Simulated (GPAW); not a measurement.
Runs of GPAW 26.7.0 on ScSi2. It takes space group P6/mmm (No. 191, hexagonal). The conventional cell has a = 3.660 Å, b = 3.660 Å, c = 3.870 Å, α = 90.00°, β = 90.00°, γ = 120.00°. Sc (site symmetry 6/mmm) has 12 Si at 2.87 Å as nearest neighbours. Si (site symmetry -6m2) has 3 Si at 2.11 Å as nearest neighbours. 

```csv
task,level,potentials or basis,cell,smearing,optimizer,fmax,max steps,convergence,gap on the mesh (eV),pressure (GPa)
single point,PBE,"GPAW PAW data sets (gpaw-data 1.2.1), pw",as given,gaussian 0.1 eV,-,-,-,-,none,25.5
single point,PBE,"GPAW PAW data sets (gpaw-data 1.2.1), pw",as given,gaussian 0.02 eV,-,-,-,-,none,(a)
relaxation of cell and atoms,PBEsol+D4,"PAW data sets generated in the run's folder for this functional, pw",relaxed,gaussian 0.05 eV,BFGS,0.02 eV/Å,100,density=1e-05 forces=0.0001,none,0.0
single point,r2SCAN+D4,"GPAW PAW data sets (gpaw-data 1.2.1), pw",as given,fermi-dirac 0.1 eV,-,-,-,-,none,23.6
```

Alike in all rows: no spin polarisation; k mesh 8 × 8 × 7; cutoff (eV) 600.

Question: Fill in the values left out.

Answer: (a) 25.6.

Caveats: so large a pressure means that the cell lies far from this level's equilibrium, or that cutoff or potentials fall short (some runs); pairwise dispersion overbinds metals, which lowers pressure and volume (some runs); the real-space grid changes only in steps as the cell moves (some runs); the potentials were made for another functional, which shifts forces and pressure (some runs).

A gap of «none» marks a metal or a gap under the smearing width.

Wall times with 3 atoms in the input: PBE single point (2 runs), 25 to 26 s each; r2SCAN+D4 single point, 91 s; PBEsol+D4 cell relaxation, 8.7 min. They ran on one thread of Arm Neoverse V1. Each time covers all that its run computed. The hosts were shared with other jobs, which can slow a run.
